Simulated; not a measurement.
**SiGe2H6: reading failed and doubtful runs**

3 inputs were typed for SiGe2H6. Each is run as it stands; the log then has to tell whether the result can be used.

Program: an electronic-structure code, Gaussian basis. Level of theory: the settings change from run to run. These are calculated values, not measurements.

### Step 1. The molecule

The structure was relaxed beforehand with PBE0-D4 in a triple-zeta def2 set.

9 atoms, charge 0, spin multiplicity 1.

Atoms are counted from 1 here; the program's logs count them from 0.

Bond lengths: Si1–Ge2 2.378 Å, Si1–Ge3 2.378 Å, Si1–H4 1.484 Å, Si1–H5 1.484 Å, Ge2–Ge3 2.436 Å, Ge2–H6 1.532 Å, Ge2–H7 1.532 Å, Ge3–H8 1.532 Å, Ge3–H9 1.532 Å. Angles: Ge2–Si1–Ge3 61.6°, Ge2–Si1–H4 118.4°, Ge2–Si1–H5 118.5°, Ge3–Si1–H4 118.4°, Ge3–Si1–H5 118.5°, H4–Si1–H5 112.6°, Si1–Ge2–Ge3 59.2°, Si1–Ge2–H6 118.9°, Si1–Ge2–H7 118.9°, Ge3–Ge2–H6 118.3°, Ge3–Ge2–H7 118.3°, H6–Ge2–H7 113.1°, Si1–Ge3–Ge2 59.2°, Si1–Ge3–H8 118.9°, Si1–Ge3–H9 118.9°, Ge2–Ge3–H8 118.3°, Ge2–Ge3–H9 118.3°, H8–Ge3–H9 113.1°.

### Step 2. Input 1

Input file in.yaml:

```yaml
crystal:
  periodic: [false, false, false]
  atoms:
    - {symbol: Si, position_ang: [-1.143701, 0.220735, -0.804169]}
    - {symbol: Ge, position_ang: [1.297135, 0.580317, -0.321858]}
    - {symbol: Ge, position_ang: [-0.242708, -0.906272, 0.839906]}
    - {symbol: H, position_ang: [-1.615161, -0.284617, -2.049578]}
    - {symbol: H, position_ang: [-2.146541, 1.526925, -0.153391]}
    - {symbol: H, position_ang: [1.661161, 1.868412, 0.250651]}
    - {symbol: H, position_ang: [2.092376, -0.210110, -1.232216]}
    - {symbol: H, position_ang: [0.132271, -2.382539, 1.033548]}
    - {symbol: H, position_ang: [-0.253616, -0.624088, 2.394767]}
basis:
  gaussian: {orbitals: def2-mTZVPP}
total_charge: 1
magnetization: {spin_polarized: true, initial_magnetization: 1}
hamiltonian: {xc: {name: rPW86-PBE}}
relax: {f_tol: 0.0001, max_steps: 3}
output: {forces: true}
```

Started as:

```sh
> dft run in.yaml --threads 4 --pin off --events-out ev --progress --plain --max-ram 10444MiB
```

Output:

```text
Functional definition: rPW86-PBE
  name "rPW86-PBE"
  cite "Murray, Lee & Langreth, J. Chem. Theory Comput. 5, 2754 (2009) doi:10.1021/ct900365q"
  cite "Perdew, Burke & Ernzerhof, Phys. Rev. Lett. 77, 3865 (1996) doi:10.1103/PhysRevLett.77.3865"
  parent pbe
  exchange = rpw86_x
  correlation = pbe_c
1278 factors; their error is unknown
mean field evaluation 1: about -121052.0113 eV, gradient 2.5e1 eV
mean field evaluation 2: about -121051.0575 eV, gradient 2.9e1 eV
mean field evaluation 4: about -121054.3966 eV, gradient 2.1e0 eV
mean field evaluation 8: about -121054.4371 eV, gradient 3.4e-2 eV
mean field evaluation 16: about -121054.4049 eV, gradient 2.1e-4 eV
mean field -121054.40494120 eV, -4448.6673279664 hartree, gradient 5.9e-5 eV, S^2 0.752044; 1 other end points of the search recorded, 0 dependent functions left out
the calculation of the forces begins
reference -121054.40505431 eV, -4448.6673321230 hartree; 42, 41 occupied and 87, 88 virtual orbitals, 1278 factors
relax step   1: F+E_penalty+E_count = -121054.40494120 eV  Δ(F+E_penalty+E_count) = +0.000e0 eV  max|allowed force component| = 3.307e0 eV/Å  Δτ_max = 0.0000 Å  (45 SCF iters, accepted)
these checks for a lower state are left out or cut short: starts, cluster_reference, orbital_swaps, neighbouring_geometries, increment
1278 factors; their error is unknown
mean field -121055.74319058 eV, -4448.7165077240 hartree, gradient 7.3e-5 eV, S^2 0.751812; 0 other end points of the search recorded, 0 dependent functions left out
the calculation of the forces begins
reference -121055.74330482 eV, -4448.7165119222 hartree; 42, 41 occupied and 87, 88 virtual orbitals, 1278 factors
relax step   2: F+E_penalty+E_count = -121055.74319058 eV  Δ(F+E_penalty+E_count) = -1.338e0 eV  max|allowed force component| = 1.242e0 eV/Å  Δτ_max = 0.1954 Å  (32 SCF iters, accepted)
these checks for a lower state are left out or cut short: starts, cluster_reference, orbital_swaps, neighbouring_geometries, increment
1278 factors; their error is unknown
mean field evaluation 32: about -121055.8804 eV, gradient 1.0e-3 eV
mean field -121055.88039951 eV, -4448.7215500592 hartree, gradient 1.4e-5 eV, S^2 0.751790; 0 other end points of the search recorded, 0 dependent functions left out
the calculation of the forces begins
reference -121055.88051376 eV, -4448.7215542576 hartree; 42, 41 occupied and 87, 88 virtual orbitals, 1278 factors
relax step   3: F+E_penalty+E_count = -121055.88039951 eV  Δ(F+E_penalty+E_count) = -1.372e-1 eV  max|allowed force component| = 3.034e-1 eV/Å  Δτ_max = 0.1108 Å  (31 SCF iters, accepted)
Error: geometry relaxation did not converge after 3 steps: max|allowed force component| = 3.03e-1 eV/Å (threshold 1.0e-4). Raise `relax.max_steps` over both its present limit and 3, loosen `relax.f_tol`, or start from a geometry closer to equilibrium. Where this run's directory can be resumed (`checkpoint.write`), a resume goes on for up to `relax.max_steps` more
```

Run time: 14 s. Hardware: 4 threads of Intel Xeon at 2.80GHz, shared host; peak memory 0.34 GiB.

What is wrong: It stopped unconverged. The relaxation is allowed too few steps for its threshold. The start was also shaken off the relaxed geometry, so there is far to go. It also asks for charge 1 and multiplicity 2, another species or state than the molecule above. Fix: raise relax.max_steps, and set charge and spin to those of the species named.

### Step 3. Input 2

Input file in.yaml:

```yaml
crystal:
  periodic: [false, false, false]
  atoms:
    - {symbol: Si, position_ang: [-1.225733, 0.194414, -0.593025]}
    - {symbol: Ge, position_ang: [1.287728, 0.569388, -0.406411]}
    - {symbol: Ge, position_ang: [-0.195243, -0.933970, 1.044982]}
    - {symbol: H, position_ang: [-1.461436, -0.286229, -1.722533]}
    - {symbol: H, position_ang: [-1.978695, 1.443383, -0.511993]}
    - {symbol: H, position_ang: [1.805308, 1.863376, 0.122575]}
    - {symbol: H, position_ang: [2.149797, -0.056302, -1.287947]}
    - {symbol: H, position_ang: [0.159731, -2.426320, 0.871224]}
    - {symbol: H, position_ang: [-0.249742, -0.437615, 2.439069]}
basis:
  gaussian: {orbitals: 6-31G}
magnetization: {spin_polarized: true, initial_magnetization: 2}
hamiltonian: {xc: {name: BHLYP}}
relax: {f_tol: 0.001, max_steps: 2}
```

Same command.

Output:

```text
Functional definition: BHLYP
  name "BHLYP"
  cite "Becke, J. Chem. Phys. 98, 1372 (1993) doi:10.1063/1.464304"
  cite "Becke, Phys. Rev. A 38, 3098 (1988) doi:10.1103/PhysRevA.38.3098"
  cite "Lee, Yang & Parr, Phys. Rev. B 37, 785 (1988) doi:10.1103/PhysRevB.37.785"
  parameter a = 0.5
  exchange = (1 - a)*b88_x + a*exact_x
  correlation = lyp_c
930 factors; integrals over basis functions are off by at most 3.1e-4 eV
mean field evaluation 1: about -120983.4452 eV, gradient 7.6e0 eV
mean field evaluation 2: about -120983.6936 eV, gradient 5.3e0 eV
mean field evaluation 4: about -120983.8217 eV, gradient 3.6e-1 eV
mean field evaluation 8: about -120983.9038 eV, gradient 1.0e-1 eV
mean field evaluation 16: about -120983.9473 eV, gradient 2.9e-3 eV
mean field evaluation 32: about -120983.9084 eV, gradient 1.4e-1 eV
mean field -120983.94730267 eV, -4446.0780575082 hartree, gradient 1.1e-5 eV, S^2 2.005770; 6 other end points of the search recorded, 0 dependent functions left out
the calculation of the forces begins
reference -120983.94750545 eV, -4446.0780649603 hartree; 43, 41 occupied and 40, 42 virtual orbitals, 930 factors
relax step   1: F+E_penalty+E_count = -120983.94730267 eV  Δ(F+E_penalty+E_count) = +0.000e0 eV  max|allowed force component| = 6.655e0 eV/Å  Δτ_max = 0.0000 Å  (181 SCF iters, accepted)
these checks for a lower state are left out or cut short: starts, cluster_reference, orbital_swaps, neighbouring_geometries, increment
930 factors; integrals over basis functions are off by at most 3.3e-4 eV
mean field -120985.79828501 eV, -4446.1460798548 hartree, gradient 8.1e-5 eV, S^2 2.007613; 1 other end points of the search recorded, 0 dependent functions left out
the calculation of the forces begins
reference -120985.79848427 eV, -4446.1460871772 hartree; 43, 41 occupied and 40, 42 virtual orbitals, 930 factors
relax step   2: F+E_penalty+E_count = -120985.79828501 eV  Δ(F+E_penalty+E_count) = -1.851e0 eV  max|allowed force component| = 3.664e0 eV/Å  Δτ_max = 0.1949 Å  (44 SCF iters, accepted)
Error: geometry relaxation did not converge after 2 steps: max|allowed force component| = 3.66e0 eV/Å (threshold 1.0e-3). Raise `relax.max_steps` over both its present limit and 2, loosen `relax.f_tol`, or start from a geometry closer to equilibrium. Where this run's directory can be resumed (`checkpoint.write`), a resume goes on for up to `relax.max_steps` more
```

Wall time 11 s (4 threads of Intel Xeon at 2.80GHz, shared host); peak memory 0.35 GiB.

**Diagnosis.** The run did not converge. The relaxation is allowed too few steps for its threshold. The start was also shaken off the relaxed geometry, so there is far to go. It also asks for charge 0 and multiplicity 3, another species or state than the molecule above. Fix: raise relax.max_steps, and set charge and spin to those of the species named.

### Step 4. Input 3

Input file in.yaml:

```yaml
crystal:
  periodic: [false, false, false]
  atoms:
    - {symbol: Si, position_ang: [-1.125050, 0.330210, -0.707974]}
    - {symbol: Ge, position_ang: [1.208978, 0.600066, -0.338938]}
    - {symbol: Ge, position_ang: [-0.103081, -0.924679, 1.034898]}
    - {symbol: H, position_ang: [-1.568932, -0.387769, -1.928620]}
    - {symbol: H, position_ang: [-2.033261, 1.444482, -0.339150]}
    - {symbol: H, position_ang: [1.712859, 1.899151, 0.297009]}
    - {symbol: H, position_ang: [2.192654, 0.004097, -1.350440]}
    - {symbol: H, position_ang: [0.097033, -2.431104, 0.843575]}
    - {symbol: H, position_ang: [-0.381201, -0.534454, 2.489649]}
basis:
  gaussian: {orbitals: aug-pcseg-2, fitting: {mean_field: cc-pVTZ-jkfit}}
magnetization: {spin_polarized: true, initial_magnetization: 0}
hamiltonian: {xc: {name: HF}, dispersion: d2}
accuracy: high
scf: {lower_state_search: full}
output: {forces: true}
```

The command is unchanged.

Output:

```text
Error: YAML parse error: error: line 16 column 43: hamiltonian.dispersion: `d2` is not `none`, `rvv10`, `d3bj`, `d3bjatm`, `d4` or a map `{method: …, s8: …, a1: …, a2_bohr: …}` (numbers without units, a2 in bohr) or `{method: …, functional: …}`
  --> <input>:16:43
   |
14 |   gaussian: {orbitals: aug-pcseg-2, fitting: {mean_field: cc-pVTZ-jkfit}}
15 | magnetization: {spin_polarized: true, initial_magnetization: 0}
16 | hamiltonian: {xc: {name: HF}, dispersion: d2}
   |                                           ^ hamiltonian.dispersion: `d2` is not `none`, `rvv10`, `d3bj`, `d3bjatm`, `d4` or a map `{method: …, s8: …, a1: …, a2_bohr: …}` (numbers without units, a2 in bohr) or `{method: …, functional: …}`
17 | accuracy: high
18 | scf: {lower_state_search: full}
   |
```

Run time: 0.05 s. Hardware: 4 threads of Intel Xeon at 2.80GHz, shared host.

Diagnosis: The program refused the input. d2 isn't among the dispersion terms that the program offers. Cure: name d3bj, d3bjatm, d4 or rvv10, or leave the key out.

### Step 5. Summary

```csv
input,level,ended,cause,time
1,rPW86-PBE/def2-mTZVPP,not converged,the relaxation is allowed too few steps for its threshold,14 s
2,BHLYP/6-31G,not converged,the relaxation is allowed too few steps for its threshold,11 s
3,HF/aug-pcseg-2,refused,d2 isn't among the dispersion terms that the program offers,0.05 s
```

**Reading.** 2 not converged, 1 refused. A refusal costs next to no computing time.
